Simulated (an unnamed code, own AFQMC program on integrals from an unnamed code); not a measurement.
# WB (doublet): quantum Monte Carlo beside coupled cluster at distance W1–B2 = 1.708 Å, def2-SVP, part 2 of 2

unnamed code, Gaussian basis, and an in-house AFQMC program on its integrals; all values are calculated; def2-SVP, frozen cores. Earlier steps stand in the parts before.

**9. CCSDT(Q) on UHF**

The input, in.yaml:

```yaml
crystal:
  periodic: [false, false, false]
  atoms:
    - {symbol: W, position_ang: [0.000000, 0.000000, 0.000000]}
    - {symbol: B, position_ang: [0.000000, 0.000000, 1.708000]}
basis:
  gaussian: {orbitals: def2-SVP}
magnetization: {spin_polarized: true, initial_magnetization: 1}
correlation: {method: ccsdt_q, electrons: outside_noble_gas}
```

The run is started by

```sh
dft run in.yaml --threads 1 --pin off --events-out ev --progress --plain --max-ram 1382MiB
```

What it wrote, cut to the lines that bear on the results:

```text
Functional definition: HF
  name "HF"
  cite "Fock, Z. Phys. 61, 126 (1930) doi:10.1007/BF01340294"
  parent pbe
[...]
833 factors; integrals over basis functions are off by at most 1.6e-7 eV
[...]
mean field -2470.64616787 eV, -90.7945720052 hartree, gradient 8.8e-6 eV, S^2 2.275913; 42 other end points of the search recorded, 0 dependent functions left out
determinant -2470.64616787 eV, -90.7945720052 hartree, with singles and doubles -2476.34971613 eV, -91.0041735378 hartree
determinant -2470.27421039 eV, -90.7809028199 hartree, with singles and doubles -2475.44558331 eV, -90.9709472695 hartree
determinant -2470.20437802 eV, -90.7783365274 hartree, with singles and doubles -2476.24270292 eV, -91.0002408747 hartree
determinant -2470.08051638 eV, -90.7737846962 hartree, with singles and doubles -2475.46316817 eV, -90.9715935009 hartree
[...]
determinant -2467.63162916 eV, -90.6837897509 hartree, with singles and doubles -2472.82624363 eV, -90.8746883116 hartree
determinant -2470.64616787 eV, -90.7945720052 hartree, with singles and doubles -2476.36056655 eV, -91.0045722833 hartree
determinant -2470.20437802 eV, -90.7783365274 hartree, with singles and doubles -2476.25954080 eV, -91.0008596554 hartree
determinant -2469.50831665 eV, -90.7527567442 hartree, with singles and doubles -2475.97287328 eV, -90.9903248184 hartree
5 core orbitals not correlated: weight in the atoms' cores, before any rotation towards them, 0.994 or more for the frozen orbitals, at most 0.003 for the correlated occupied ones
reference -2470.64616787 eV, -90.7945720052 hartree; 5, 4 occupied and 36, 37 virtual orbitals, 833 factors
second order -5.10960643 eV of doubles, -0.00000000 eV of singles
cycle   1  -5.00766179 eV  change    1.0e-1 eV  update   1.4e-1
[...]
cycle  36  -6.09494525 eV  change   -1.1e-7 eV  update   9.2e-7
perturbative correction -0.05502754 eV, -0.0020222247 hartree
Total energy: -2476.79614066 eV, -91.0205793366 hartree
```

It took 1.7 min on 1 thread of Intel Xeon Platinum 8259CL at 2.50GHz (Skylake/Cascade Lake), shared host; peak memory 0.33 GiB.

From the report: ⟨S²⟩ of the determinant 2.276 (pure doublet: 0.75); correlation -6.1500 eV; T1 0.095; largest double amplitude 0.07. The determinant of CCSDT(Q) (⟨S²⟩ 2.28) is far from a pure spin state, so its energy mixes those of several spin states; high orders of coupled cluster remove much of that, low ones don't.

**10. Phaseless AFQMC, single-determinant trial on UHF**

It reads the integrals that the CCSD(T) run on this determinant wrote.

The run is started by

```sh
afqmc ham --method phaseless --trial hf --walkers 120 --populations 1 --least-time 40 --time-step 0.005 --steps-per-block 20 --equilibration-blocks 160 --max-blocks 600 --target-error 0.00108 --factor-cut 1e-05 --start spin_pure --seed 7093 --taylor-order 6
```

What it wrote:

```text
orbitals 41  electrons 5 4  factors 343 of 463
reference energy -90.79457100 Eh
CCSD correlation -0.21000038 Eh in 22 cycles, weight of the determinant in the CISD state 0.7511
energy of the start -90.803684 Eh
 block  time / (1/Eh)  mean weight  energy / Eh
     1     0.100  1.0000  -90.843732
     2     0.200  1.0008  -90.875848
     3     0.300  1.0017  -90.906375
     4     0.400  1.0017  -90.928060
     5     0.500  1.0011  -90.923467
     6     0.600  1.0003  -90.945562
     7     0.700  1.0027  -90.961858
     8     0.800  0.9985  -90.978280
     9     0.900  0.9993  -90.967060
    10     1.000  1.0021  -90.994856
    20     2.000  1.0000  -91.016322
    39     3.900  0.9999  -91.021219
    58     5.800  0.9991  -91.022210
    77     7.700  0.9999  -91.003952
    96     9.600  0.9985  -91.046349
   115    11.500  1.0012  -91.016316
   134    13.400  0.9976  -91.010241
   153    15.300  1.0000  -91.008542
   172    17.200  1.0002  -91.013901
   191    19.100  1.0015  -91.004898
   210    21.000  1.0005  -91.013353
   229    22.900  0.9998  -91.023808
   248    24.800  0.9959  -90.987053
   267    26.700  1.0020  -91.008586
   286    28.600  1.0007  -90.969496
   305    30.500  1.0004  -91.036962
   324    32.400  1.0003  -90.986388
   343    34.300  1.0002  -91.050417
   362    36.200  0.9986  -91.029127
   381    38.100  1.0008  -91.036921
   400    40.000  0.9992  -90.983748
   419    41.900  1.0026  -91.025939
   438    43.800  1.0002  -91.059382
   457    45.700  1.0021  -91.053692
   476    47.600  1.0006  -90.974840
   495    49.500  1.0002  -91.001285
   514    51.400  1.0003  -90.995176
   533    53.300  0.9989  -91.025367
   552    55.200  1.0006  -91.036187
   571    57.100  1.0000  -90.985259
   590    59.000  1.0001  -91.035745
   609    60.900  1.0024  -91.029119
   628    62.800  0.9989  -90.984059
   647    64.700  0.9994  -90.980809
   666    66.600  0.9999  -90.991209
   685    68.500  0.9980  -90.995564
   704    70.400  1.0014  -91.015056
   723    72.300  0.9999  -91.029931
   742    74.200  1.0025  -91.004358
blocks merged  error / Eh  count
     1  0.000866  600
     2  0.001142  300
     4  0.001481  150
     8  0.001883  75
    16  0.002304  37
    32  0.002640  18
    64  0.002623  9
energy -91.006137 +/- 0.002640 Eh
```

Energy -2476.4031 ± 0.0718 eV. Caveats: constraint bias not in the error; error above the target.

**11. Free-projection AFQMC, CISD trial on UHF**

It reads the integrals that the CCSD(T) run on this determinant wrote.

The run is started by

```sh
afqmc ham --method free --trial cisd --walkers 60 --time-step 0.03 --max-blocks 80 --target-error 0.00036 --factor-cut 1e-05 --seed 1492 --times 0,0.3,0.6,1.2,1.8,2.4,3.6,4.8,6 --taylor-order 8
```

What it wrote:

```text
orbitals 41  electrons 5 4  factors 343 of 463
reference energy -90.79457100 Eh
CCSD correlation -0.21000038 Eh in 22 cycles, weight of the determinant in the CISD state 0.7511
repeat  energy at the last time / Eh  error
    10  -91.020581  0.002946
    20  -91.017827  0.003961
    30  -91.017004  0.002859
    40  -91.017399  0.002394
    50  -91.017508  0.002302
    60  -91.018398  0.002127
    70  -91.018202  0.001881
    80  -91.018064  0.001771
time / (1/Eh)  energy / Eh  error  mean overlap
  0.00  -91.003820  0.000414  1.3277
  0.30  -91.010674  0.000526  1.3263
  0.60  -91.014124  0.000532  1.3210
  1.20  -91.016712  0.000691  1.3263
  1.80  -91.019135  0.000732  1.3224
  2.40  -91.018948  0.000839  1.3195
  3.60  -91.019910  0.001163  1.3584
  4.80  -91.019528  0.001318  1.3612
  6.00  -91.018064  0.001771  1.4224
energy -91.018064 +/- 0.001771 Eh
```

Energy -2476.7277 ± 0.0482 eV. The run doesn't count as converged. Caveats: remainder of the start not in the error; start is not spin pure; error above the target.

**12. CCSD(T) on ROHF**

The input, in.yaml:

```yaml
crystal:
  periodic: [false, false, false]
  atoms:
    - {symbol: W, position_ang: [0.000000, 0.000000, 0.000000]}
    - {symbol: B, position_ang: [0.000000, 0.000000, 1.708000]}
basis:
  gaussian: {orbitals: def2-SVP}
magnetization: {spin_polarized: false, initial_magnetization: 1}
correlation: {method: ccsd_t, electrons: outside_noble_gas, hamiltonian_folder: ham}
```

The run is started by

```sh
dft run in.yaml --threads 1 --pin off --events-out ev --progress --plain --max-ram 1382MiB
```

What it wrote, cut to the lines that bear on the results:

```text
Functional definition: HF
  name "HF"
  cite "Fock, Z. Phys. 61, 126 (1930) doi:10.1007/BF01340294"
  parent pbe
[...]
463 factors; integrals over basis functions are off by at most 5.9e-4 eV
[...]
mean field -2469.32673823 eV, -90.7460838602 hartree, gradient 1.2e-6 eV, S^2 0.750000; 18 other end points of the search recorded, 0 dependent functions left out
[...]
determinant -2469.32673823 eV, -90.7460838602 hartree, with singles and doubles -2475.93938141 eV, -90.9890940149 hartree
determinant -2469.24142389 eV, -90.7429486162 hartree, with singles and doubles -2475.92780224 eV, -90.9886684882 hartree
determinant -2468.17431675 eV, -90.7037331521 hartree, with singles and doubles -2474.76923116 eV, -90.9460917864 hartree
determinant -2467.87319760 eV, -90.6926672271 hartree, with singles and doubles -2474.23609880 eV, -90.9264995333 hartree
[...]
determinant -2466.19442880 eV, -90.6309736117 hartree, with singles and doubles -2472.51818204 eV, -90.8633672570 hartree
determinant -2469.32673823 eV, -90.7460838602 hartree, with singles and doubles -2475.95424902 eV, -90.9896403896 hartree
determinant -2469.24142389 eV, -90.7429486162 hartree, with singles and doubles -2476.27209562 eV, -91.0013210364 hartree
[...]
unrestricted determinant -2470.64614058 eV, -90.7945710021 hartree, S^2 2.2759
5 core orbitals not correlated: weight in the atoms' cores, before any rotation towards them, 0.996 or more for the frozen orbitals, at most 0.002 for the correlated occupied ones
reference -2469.24142389 eV, -90.7429486162 hartree; 5, 4 occupied and 36, 37 virtual orbitals, 463 factors
second order -6.77524856 eV of doubles, -0.01720395 eV of singles
cycle   1  -7.03066888 eV  change    2.8e-6 eV  update   4.1e-6
perturbative correction -0.30963768 eV, -0.0113789747 hartree
Total energy: -2476.58173045 eV, -91.0126999066 hartree
```

Wall time 32 s (1 thread of Intel Xeon Platinum 8259CL at 2.50GHz (Skylake/Cascade Lake), shared host).

From the report: correlation -7.3403 eV; T1 0.266; largest double amplitude 0.08.

This run also writes the integrals to the folder ham.

**13. CCSDT(Q) on ROHF**

Edit in.yaml of step 12 so:

```diff
@@ -8,2 +8,2 @@
 magnetization: {spin_polarized: false, initial_magnetization: 1}
-correlation: {method: ccsd_t, electrons: outside_noble_gas, hamiltonian_folder: ham}
+correlation: {method: ccsdt_q, electrons: outside_noble_gas}
```

The command is unchanged.

What it wrote, cut to the lines that bear on the results:

```text
Functional definition: HF
  name "HF"
  cite "Fock, Z. Phys. 61, 126 (1930) doi:10.1007/BF01340294"
  parent pbe
[...]
833 factors; integrals over basis functions are off by at most 1.6e-7 eV
[...]
a density is far from that of the atoms, so the factors are made again for it
881 factors; integrals over basis functions are off by at most 1.1e-7 eV
[...]
mean field -2469.32677205 eV, -90.7460851032 hartree, gradient 1.2e-6 eV, S^2 0.750000; 19 other end points of the search recorded, 0 dependent functions left out
[...]
determinant -2469.32677205 eV, -90.7460851032 hartree, with singles and doubles -2475.93940945 eV, -90.9890950451 hartree
determinant -2469.24145504 eV, -90.7429497607 hartree, with singles and doubles -2475.92782618 eV, -90.9886693678 hartree
determinant -2468.17434439 eV, -90.7037341678 hartree, with singles and doubles -2474.76925231 eV, -90.9460925635 hartree
[...]
determinant -2469.32677205 eV, -90.7460851032 hartree, with singles and doubles -2475.95427619 eV, -90.9896413878 hartree
determinant -2469.24145504 eV, -90.7429497607 hartree, with singles and doubles -2476.27211840 eV, -91.0013218736 hartree
unrestricted determinant -2470.64616788 eV, -90.7945720055 hartree, S^2 2.2759
5 core orbitals not correlated: weight in the atoms' cores, before any rotation towards them, 0.996 or more for the frozen orbitals, at most 0.002 for the correlated occupied ones
reference -2469.24145504 eV, -90.7429497607 hartree; 5, 4 occupied and 36, 37 virtual orbitals, 881 factors
second order -6.77526425 eV of doubles, -0.01720391 eV of singles
cycle   1  -6.04283839 eV  change    7.5e-1 eV  update   1.8e-1
[...]
cycle  51  -7.44022743 eV  change    1.3e-7 eV  update   2.1e-7
perturbative correction -0.10183467 eV, -0.0037423551 hartree
WARN: the results are in doubt because among natural orbitals the method converges to other amplitudes
Total energy: -2476.78351714 eV, -91.0201154308 hartree
In doubt: among natural orbitals the method converges to other amplitudes
```

Run time: 2.1 min. Hardware: 1 thread of Intel Xeon Platinum 8259CL at 2.50GHz (Skylake/Cascade Lake), shared host; peak memory 0.39 GiB.

From the report: correlation -7.5421 eV; T1 0.284; largest double amplitude 0.20. The program marks this result as in doubt; its last lines say why.

**14. All levels side by side**

On the UHF determinant, counted from CCSDT(Q) (a yardstick, not exact):

```tsv
level	energy (eV)	from CCSDT(Q) (meV)	statistical error (meV)
HF	-2470.6461	+6150.0	
MP2	-2475.7557	+1040.4	
CCSD	-2476.3605	+435.6	
CCSD(T)	-2476.6837	+112.5	
CCSDT(Q)	-2476.7961	0.0	
Phaseless AFQMC, single-determinant trial, step 0.005, 120 walkers	-2476.4031	+393.0	71.8
```

The functionals' totals stand on their own zeros and serve differences with other points: PBE -2493.524 eV; r2SCAN -2494.021 eV; PBE0 -2492.158 eV; B3LYP -2494.157 eV; wB97M-V -2490.290 eV; B2PLYP -2487.086 eV.

**15. Summary of results**

This closing draws on all 2 parts.

```
                                                      quantity              value
                                  CCSD(T) on UHF from CCSDT(Q)         +112.5 meV
Phaseless AFQMC, single-determinant trial on UHF from CCSDT(Q)  +393.0 ± 71.8 meV
```

In words: Error bars are statistical and leave out the constraint, the time step and what remains of the start. W carries a core potential, and spin-orbit coupling is left out.
